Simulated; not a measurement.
**LiNbO3: properties at the relaxed cell**

The task, for LiNbO3: compute bands, density of states and charges, locate the band edges and the effective masses, compute the optical spectrum and see how the gap depends on the functional.

Computed with an electronic-structure code (DFT PBE, scalar-relativistic, plane waves, PAW, unless a step's input says otherwise).

1 further run of the same task is left out (set aside as unsound or not needed).

### 1 The system as given

Symmetry: R3c, No. 161, trigonal system. Conventional cell: a = 5.190 Å, b = 5.190 Å, c = 14.014 Å, α = 90.00°, β = 90.00°, γ = 120.00°. Li (site symmetry 3) is surrounded by 6 O at 2.08 to 2.27 Å. Around Nb (site symmetry 3) lie 6 O at 1.88 to 2.16 Å. O (site symmetry 1) is surrounded by 2 Nb at 1.88 to 2.16 Å and 2 Li at 2.08 to 2.27 Å.

Coordinates:

```cif
data_structure
_symmetry_space_group_name_H-M 'P 1'
_symmetry_Int_Tables_number 1
_cell_length_a 5.5498
_cell_length_b 5.5498
_cell_length_c 5.5498
_cell_angle_alpha 55.750
_cell_angle_beta 55.750
_cell_angle_gamma 55.750
_cell_volume 108.95
loop_
_atom_site_label
_atom_site_type_symbol
_atom_site_fract_x
_atom_site_fract_y
_atom_site_fract_z
_atom_site_occupancy
Li1 Li 0.28160 0.28160 0.28160 1
Li2 Li 0.78160 0.78160 0.78160 1
Nb1 Nb 0.00045 0.00045 0.00045 1
Nb2 Nb 0.50045 0.50045 0.50045 1
O1 O 0.11044 0.35817 0.72115 1
O2 O 0.72115 0.11044 0.35817 1
O3 O 0.35817 0.72115 0.11044 1
O4 O 0.22115 0.85817 0.61044 1
O5 O 0.85817 0.61044 0.22115 1
O6 O 0.61044 0.22115 0.85817 1
```

It is the result of an earlier relaxation at this level (volume 10.90 Å³/atom; gap on the mesh: 3.57 eV).

### 2 Bands, states and charges

The input, input.yaml:

```yaml
crystal:
  lattice:
    - [2.5947509582, 1.4980801642, 4.6714922516]
    - [-2.5947509582, 1.4980801642, 4.6714922516]
    - [0.0, -2.9961603283, 4.6714922516]
  atoms:
    - { symbol: Li, position: [0.2816005589, 0.2816005589, 0.2816005589] }
    - { symbol: Li, position: [0.7816005589, 0.7816005589, 0.7816005589] }
    - { symbol: Nb, position: [0.000454885, 0.000454885, 0.000454885] }
    - { symbol: Nb, position: [0.500454885, 0.500454885, 0.500454885] }
    - { symbol: O, position: [0.1104436164, 0.3581702929, 0.7211456467] }
    - { symbol: O, position: [0.7211456467, 0.1104436164, 0.3581702929] }
    - { symbol: O, position: [0.3581702929, 0.7211456467, 0.1104436164] }
    - { symbol: O, position: [0.2211456467, 0.8581702929, 0.6104436164] }
    - { symbol: O, position: [0.8581702929, 0.6104436164, 0.2211456467] }
    - { symbol: O, position: [0.6104436164, 0.2211456467, 0.8581702929] }
basis:
  ecutwfc: 420
kpoints:
  mp_grid: { grid: [6, 6, 6] }
  band_path:
    path:
      - [[0.0, 0.0, 0.0], [-0.5, -0.5, -0.5], [-0.5, -0.23522616, -0.76477384]]
      - [[-0.23522616, 0.23522616, -0.5], [0.0, 0.0, -0.5], [0.0, 0.0, 0.0], [0.0, 0.36761308, -0.36761308]]
      - [[-0.36761308, 0.0, -0.63238692], [-0.5, 0.0, -0.5], [0.0, 0.0, 0.0]]
    npoints: 14
hamiltonian:
  xc: pbe
scf:
  occupations: { method: gaussian, width: 0.02 }
  n_extra_bands: 25
output:
  forces: true
  stress: true
  eigenvalues: true
  populations: true
  dos: { projected: true, de: 0.02, nscf_kmesh: { grid: [9, 9, 9] } }
  bader: true
```

Started as:

```sh
$ dft run input.yaml --threads 4 --pin off --max-ram 10240MiB --backend cpu --events-out ev --progress --plain --runs-dir out
```

Log:

```text
Warning: RAYON_NUM_THREADS=4 ignored (pool sized by the plan → 4); use --threads N
scf.n_extra_bands = 25 over 34 filled bands (N_el = 68.0): the run solves 59 bands
Engine: dft, aarch64-unknown-linux-gnu
Pseudopotentials: kind: paw
Pseudopotential: Li, paw, valence charge 3, recommended cutoff 420 eV (normal), Li.paw
Pseudopotential: Nb, paw, valence charge 13, recommended cutoff 420 eV (normal), Nb.paw
Pseudopotential: O, paw, valence charge 6, recommended cutoff 420 eV (normal), O.paw
Functional definition: PBE
  parameter kappa = 0.804
  parameter beta = 0.06672455060314922
  exchange = pbe_x(kappa = kappa, mu = beta*pi^2/3)
  correlation = pbe_c(beta = beta)
Crystal: 10 atoms, lattice volume = 108.953 Å³
Basis set: ecut = 420 eV, 2139 PW (Γ), exchange–correlation on 80×80×80 points (8 copies of the dense FFT grid, shifted against one another)
Bands: 59, of which v1, the nominal top of the filled ones, is band 34 counted from 1 (33 counted from 0)
Symmetry: 6 space group operations
Space group: R3c (ITA 161), of the structure as read, at distance tolerance 4.8e-5 Å
k-points: 32 of 216 (time reversal used)
Non-local potential: Li, projectors of the file, l = 0: 3, l = 1: 2, l = 2: 1
Non-local potential: Nb, projectors of the file, l = 0: 3, l = 1: 2, l = 2: 2, l = 3: 1
Non-local potential: O, projectors of the file, l = 0: 2, l = 1: 2, l = 2: 1
PAW form: soft (Blöchl's): semilocal exchange-correlation on the pseudo side does not see the compensation charge
PAW one-centre angular grid: Li, 110 points (default); XC on 64 Gauss nodes
PAW one-centre angular grid: Nb, 590 points (default); XC on 64 Gauss nodes
PAW one-centre angular grid: O, 110 points (default); XC on 64 Gauss nodes
Initial density: superposition of atomic densities (neutral atoms: chi_scale 0, normalization atom), corrected by the library's trained network
Initial wavefunctions: pseudopotential atomic-orbital guess
Functional: x = pbe(κ = 0.804, μ = 0.2195149727645171), c = pbe(β = 0.06672455060314922)
SCF iter   1: F=—  HF=-12929.478646 eV  |F-HF|=—  |Δ(HF+E_count)|=         —  Δρ=1.55e-3  dr2=8.98e-4  ethr=1.77e-3  ⟨swp⟩=6.0  Hψ=8511  notcnv=0  defer=108
preconditioner: auto → Resta (q_TF=auto, 2.522 Å⁻¹)  ε∞=3.3  [insulator: Δε(μ)=3.563 eV  Ē_g=16.381 eV  σ=0.020 eV  W_gap=1.00  n_scr=26 (ndim 8)  ℏωp=24.6 eV  f_vac=0.020  D(μ)=0.00/eV (n_scr^D=0)  ε∞_Penn≈3.3]
SCF iter   2: F=—  HF=-12929.480296 eV  |F-HF|=—  |Δ(HF+E_count)|=   1.65e-3  Δρ=8.58e-4  dr2=2.94e-4  ethr=1.32e-6  ⟨swp⟩=2.0  Hψ=2819  notcnv=0  defer=548
SCF iter   3: F=—  HF=-12929.480856 eV  |F-HF|=—  |Δ(HF+E_count)|=   5.60e-4  Δρ=4.20e-4  dr2=9.97e-5  ethr=4.32e-7  ⟨swp⟩=2.0  Hψ=1871  notcnv=0  defer=548
SCF iter   4: F=—  HF=-12929.480985 eV  |F-HF|=—  |Δ(HF+E_count)|=   1.29e-4  Δρ=6.32e-5  dr2=4.25e-6  ethr=1.47e-7  ⟨swp⟩=2.0  Hψ=1907  notcnv=0  defer=548
SCF iter   5: F=—  HF=-12929.480989 eV  |F-HF|=—  |Δ(HF+E_count)|=   3.85e-6  Δρ=1.95e-5  dr2=5.09e-7  ethr=6.25e-9  ⟨swp⟩=2.1  Hψ=1889  notcnv=0  defer=548
SCF iter   6: F=-12929.480990 eV  HF=-12929.480990 eV  |F-HF|=3.36e-8  |Δ(HF+E_count)|=   6.85e-7  Δρ=6.41e-6  dr2=4.49e-8  ethr=1.47e-10  ⟨swp⟩=10.4  Hψ=9721  notcnv=0
SCF 1 converged in 6 iterations: F = -12929.480990 eV  dr2 = 4.49e-8
NSCF: frozen V_eff on 101 k-points
NSCF: frozen V_eff on 85 k-points
SCF converged after 6 iterations
Free energy (F): -12929.480990 eV
Harris-Foulkes:  -12929.480990 eV  (|F-HF|=3.36e-8)
Internal energy: -12929.480990 eV  (E = F + TS)
E sigma→0 (E₀):  -12929.480990 eV
Fermi energy:    8.715758 eV
--- Per-component energies (eV) ---
  E_band       = -543.908851
  E_kinetic    = 1882.979380
  E_local      = -4345.221975  (includes V_loc(G=0)·N_el)
  E_nonlocal   = 450.078265
  E_hartree    = 1469.546747
  E_xc         = -817.016887
  E_vxc        = -1020.370850  (∫ρ·V_xc dr)
  E_paw        = -7133.728405  (= ΣΔE_a)
  E_vpaw       = -450.478011  (= ΣTr[D̂ρ^β])
  E_aug_tail   = 0.014749  (compensation charges beyond the density's cutoff)
  E_ewald      = -4436.132864
  E_smearing   = -0.000000  (= −TS)
  E_closure    = 0.000000  (closes the sum)
  Σ components = -12929.480990   (vs F -12929.480990, Δ=0.00e0)
--- Forces (eV/Å), atoms counted from 1 ---
  atom   1  Li     0.00000000     0.00000000     0.00156935
  atom   2  Li     0.00000000     0.00000000     0.00156935
  atom   3  Nb    -0.00000000     0.00000000     0.00183524
  atom   4  Nb     0.00000000     0.00000000     0.00183524
  atom   5  O      0.00290908    -0.00132564    -0.00111981
  atom   6  O     -0.00030650     0.00318215    -0.00111981
  atom   7  O     -0.00260258    -0.00185651    -0.00111981
  atom   8  O      0.00260258    -0.00185651    -0.00111981
  atom   9  O     -0.00290908    -0.00132564    -0.00111981
  atom  10  O      0.00030650     0.00318215    -0.00111981
  max |Σ_I F_I| component: 9.03e-5 eV/Å
--- Stress (GPa, compression-positive) ---
       -0.009245       0.000000       0.000000
        0.000000      -0.009245       0.000000
        0.000000       0.000000      -0.005151
  P = ⅓ Tr σ = -0.0079 GPa (-0.079 kbar)
--- Band table (eV; the first three rows and the last of 32) ---
  k-point 0: bands = ["-47.2505", "-47.2374", "-35.7128", "-35.7106", "-23.5476", "-23.5476", "-23.4657", "-23.4053", "-23.4053", "-23.2977", "-9.9304", "-9.2745", "-9.2745", "-8.4571", "-8.2544", "-8.2544", "2.6379", "2.6379", "2.8211", "2.9016", "2.9016", "3.7454", "4.8727", "4.9431", "4.9431", "5.7428", "6.0122", "6.0122", "6.2299", "6.2313", "6.2313", "6.4328", "6.9278", "6.9278", "10.5143", "10.5143", "10.9729", "12.0095", "12.0095", "12.1413", "14.0730", "14.4019", "14.4019", "16.6551", "16.6551", "17.2773", "19.6618", "19.8860", "19.8860", "20.0344", "20.5433", "20.5433", "21.4394", "21.6463", "21.6463", "23.4583", "23.4583", "23.9040", "24.4479"]
  k-point 1: bands = ["-47.2496", "-47.2383", "-35.7127", "-35.7107", "-23.5396", "-23.5385", "-23.4542", "-23.4162", "-23.4153", "-23.3089", "-9.8275", "-9.2194", "-9.2173", "-8.5246", "-8.3545", "-8.3338", "2.5641", "2.6599", "2.9809", "3.1205", "3.1706", "3.8196", "4.5486", "4.6743", "4.7457", "5.6962", "5.7860", "6.0870", "6.1129", "6.4133", "6.4169", "6.4984", "6.8012", "6.8446", "10.5509", "10.5666", "10.9614", "11.8943", "12.1409", "12.1527", "14.3757", "14.3861", "14.5259", "16.5602", "16.6021", "17.5459", "19.0441", "19.3703", "20.0580", "20.2151", "20.2739", "20.4680", "21.4781", "22.0079", "22.2823", "23.2776", "23.6376", "24.3733", "24.5534"]
  k-point 2: bands = ["-47.2472", "-47.2407", "-35.7123", "-35.7112", "-23.5166", "-23.5135", "-23.4451", "-23.4424", "-23.4232", "-23.3395", "-9.5447", "-9.0726", "-9.0599", "-8.7380", "-8.5879", "-8.5376", "2.6852", "2.8540", "3.2299", "3.5766", "3.6740", "3.8902", "3.9181", "4.2846", "4.5353", "5.1357", "5.5048", "5.8318", "6.3592", "6.4352", "6.4679", "6.5876", "6.7070", "6.8401", "10.5655", "10.7962", "11.2765", "11.5430", "12.0530", "12.0799", "14.5597", "14.9093", "15.1560", "16.3594", "16.3958", "17.8103", "18.3877", "18.7495", "19.4203", "20.0017", "20.6300", "20.6997", "21.8121", "22.6596", "23.0644", "23.2900", "23.8565", "23.9374", "24.8684"]
  k-point 31: bands = ["-47.2440", "-47.2440", "-35.7117", "-35.7117", "-23.4776", "-23.4776", "-23.4776", "-23.4776", "-23.3843", "-23.3843", "-9.2319", "-9.2319", "-8.7892", "-8.7892", "-8.7892", "-8.7892", "3.5459", "3.5459", "3.5459", "3.5459", "3.7591", "3.7591", "4.3258", "4.3258", "4.3258", "4.3258", "4.7075", "4.7075", "6.3256", "6.3256", "6.6211", "6.6211", "6.6211", "6.6211", "11.4914", "11.4914", "11.6931", "11.6931", "11.6931", "11.6931", "15.3520", "15.3520", "15.3520", "15.3520", "15.9682", "15.9682", "20.0525", "20.0525", "20.0525", "20.0525", "20.2830", "20.2830", "22.7515", "22.7515", "23.1925", "23.1925", "23.1925", "23.1925", "24.7133"]
--- Löwdin populations: 10 sites ---
  site symbol       q [e]
     0     Li      2.2641
     1     Li      2.2641
     2     Nb     11.4772
     3     Nb     11.4772
     4      O      6.6907
     5      O      6.6907
     6      O      6.6907
     7      O      6.6907
     8      O      6.6907
     9      O      6.6907
  spilling = 0.005490 (of n_electrons = 68.000000)
--- Bader charges: 10 sites ---
  site symbol  charge [e]  shift [e]
     0     Li      0.8994     0.0006
     1     Li      0.8994     0.0006
     2     Nb      2.7432     0.0054
     3     Nb      2.7431     0.0054
     4      O     -1.2142     0.0020
     5      O     -1.2142     0.0020
     6      O     -1.2142     0.0020
     7      O     -1.2142     0.0020
     8      O     -1.2142     0.0020
     9      O     -1.2142     0.0020
  estimated error of the sums over rays = 2.9e-4 e
```

It took 43 s on 4 threads of Arm Neoverse V2, shared host; peak memory 0.71 GiB.

Site by site:

| atom | Löwdin electrons | Bader charge (e) | Bader volume (Å³) |
| --- | --- | --- | --- |
| Li1 | 2.26 | +0.90 | 3.2 |
| Li2 | 2.26 | +0.90 | 3.2 |
| Nb3 | 11.48 | +2.74 | 9.5 |
| Nb4 | 11.48 | +2.74 | 9.5 |
| O5 | 6.69 | -1.21 | 13.9 |
| O6 | 6.69 | -1.21 | 13.9 |
| O7 | 6.69 | -1.21 | 13.9 |
| O8 | 6.69 | -1.21 | 13.9 |
| O9 | 6.69 | -1.21 | 13.9 |
| O10 | 6.69 | -1.21 | 13.9 |

The Löwdin counts miss 0.37 of the 68 electrons, which the atomic orbitals do not span, so they are no charges.

From bands.tsv, the levels nearest the gap at the path's corners, in eV from the valence-band top:

```
point  band 31  band 32  band 33  band 34  band 35  band 36  band 37  band 38
    Γ    -0.70    -0.50    -0.01    -0.01     3.58     3.58     4.04     5.08
    T    -0.31    -0.31    -0.31    -0.31     4.56     4.56     4.76     4.76
   H2    -0.58    -0.58    -0.26    -0.26     3.86     3.86     4.67     4.67
   H0    -0.58    -0.58    -0.26    -0.26     3.86     3.86     4.67     4.67
    L    -0.30    -0.30    -0.22    -0.22     3.84     3.84     4.64     4.64
    Γ    -0.70    -0.50    -0.01    -0.01     3.58     3.58     4.04     5.08
   S0    -0.71    -0.50    -0.39    -0.12     3.54     4.02     4.60     4.68
   S2    -0.71    -0.50    -0.39    -0.12     3.54     4.02     4.60     4.68
    F    -0.69    -0.67    -0.50    -0.20     3.66     4.10     4.53     4.58
    Γ    -0.70    -0.50    -0.01    -0.01     3.58     3.58     4.04     5.08
```

Highest filled and lowest empty level along the path:

```
distance (1/Å)  highest filled (eV)  lowest empty (eV)
          0.00                -0.01               3.58
          0.19                 0.00               3.72
          0.38                -0.06               4.08
          0.58                -0.21               4.43
          0.76                -0.27               4.51
          0.95                -0.25               4.29
          1.13                -0.26               4.06
          1.31                -0.26               3.86
          1.44                -0.22               3.77
          1.60                -0.18               3.75
          1.76                -0.19               3.81
          1.94                -0.18               3.78
          2.15                -0.09               3.62
          2.36                -0.09               3.62
          2.56                -0.01               3.58
          2.81                -0.08               3.57
          3.06                -0.06               3.65
          3.32                -0.15               3.71
          3.51                -0.12               3.54
          3.60                -0.13               3.55
          3.69                -0.16               3.60
          3.78                -0.19               3.65
          3.95                -0.19               3.67
          4.18                -0.11               3.66
          4.42                -0.06               3.56
          4.66                -0.01               3.58
```

Counts of states by energy window (eV from the valence-band top), total and by projection:

| from | to | total | Nb 4d | O 2p |
| --- | --- | --- | --- | --- |
| -4 | -3 | 6.85 | 1.74 | 4.74 |
| -3 | -2 | 6.87 | 1.27 | 5.24 |
| -2 | -1 | 6.62 | 0.62 | 5.67 |
| -1 | 0 | 11.75 | 0.39 | 11.05 |
| 0 | 1 | 0.05 | 0.00 | 0.05 |
| 1 | 2 | 0.00 | 0.00 | 0.00 |
| 2 | 3 | 0.00 | 0.00 | 0.00 |
| 3 | 4 | 2.89 | 2.23 | 0.52 |
| 4 | 5 | 5.84 | 4.04 | 1.47 |
| 5 | 6 | 3.28 | 2.08 | 0.94 |
| 6 | 7 | 0.00 | 0.00 | 0.00 |
| 7 | 8 | 3.44 | 1.83 | 0.59 |
| 8 | 9 | 2.78 | 1.26 | 0.60 |

Below -4 eV lie 36 or so more states.

### 3 Band edges anywhere in the zone

Edit input.yaml of step 2 so:

```diff
@@ -20,8 +20,3 @@
   mp_grid: { grid: [6, 6, 6] }
-  band_path:
-    path:
-      - [[0.0, 0.0, 0.0], [-0.5, -0.5, -0.5], [-0.5, -0.23522616, -0.76477384]]
-      - [[-0.23522616, 0.23522616, -0.5], [0.0, 0.0, -0.5], [0.0, 0.0, 0.0], [0.0, 0.36761308, -0.36761308]]
-      - [[-0.36761308, 0.0, -0.63238692], [-0.5, 0.0, -0.5], [0.0, 0.0, 0.0]]
-    npoints: 14
+  band_path: { path: [VBM, CBM], npoints: 2 }
 hamiltonian:
@@ -30,9 +25,11 @@
   occupations: { method: gaussian, width: 0.02 }
-  n_extra_bands: 25
 output:
-  forces: true
-  stress: true
+  forces: false
+  stress: false
   eigenvalues: true
-  populations: true
-  dos: { projected: true, de: 0.02, nscf_kmesh: { grid: [9, 9, 9] } }
-  bader: true
+checkpoint:
+  read: start.run
+  write: ck
+  compress: false
+  write_wavefunctions: false
+  write_every: 100000
```

Started as:

```sh
$ dft run input.yaml --threads 4 --pin off --max-ram 10240MiB --backend cpu --events-out ev --progress --plain --runs-dir out
```

Log (excerpt; [...] marks lines left out):

```text
Warning: checkpoint.read: basis.xc_grid differs: saved 2, current 1 (points along each axis for each point of the dense box; where the key is left out runs that use forces, runs that use the stress, dielectric runs by a finite field, finite-displacement phonons, runs of [...]
Warning: RAYON_NUM_THREADS=4 ignored (pool sized by the plan → 4); use --threads N
[...]
[... 3 set-up lines as earlier in the session ...]
[...]
NSCF: frozen V_eff on 32 k-points
NSCF: frozen V_eff on 32 k-points
NSCF: frozen V_eff on 32 k-points
NSCF: frozen V_eff on 32 k-points
NSCF: frozen V_eff on 17 k-points
NSCF: frozen V_eff on 2 k-points
NSCF: frozen V_eff on 30 k-points
NSCF: frozen V_eff on 8 k-points
NSCF: frozen V_eff on 23 k-points
NSCF: frozen V_eff on 16 k-points
NSCF: frozen V_eff on 14 k-points
NSCF: frozen V_eff on 4 k-points
NSCF: frozen V_eff on 14 k-points
NSCF: frozen V_eff on 4 k-points
NSCF: frozen V_eff on 3 k-points
SCF converged after 2 iterations
Free energy (F): -12929.481081 eV
[...]
E sigma→0 (E₀):  -12929.481081 eV
Fermi energy:    8.715779 eV
[...]
--- Band table (eV; the first three rows and the last of 32) ---
[...]
```

Wall time 18 s (4 threads of Arm Neoverse V2, shared host); peak memory 0.44 GiB.

start.run is the saved state of the run that this one goes on from.

[end of part 1 of 4]
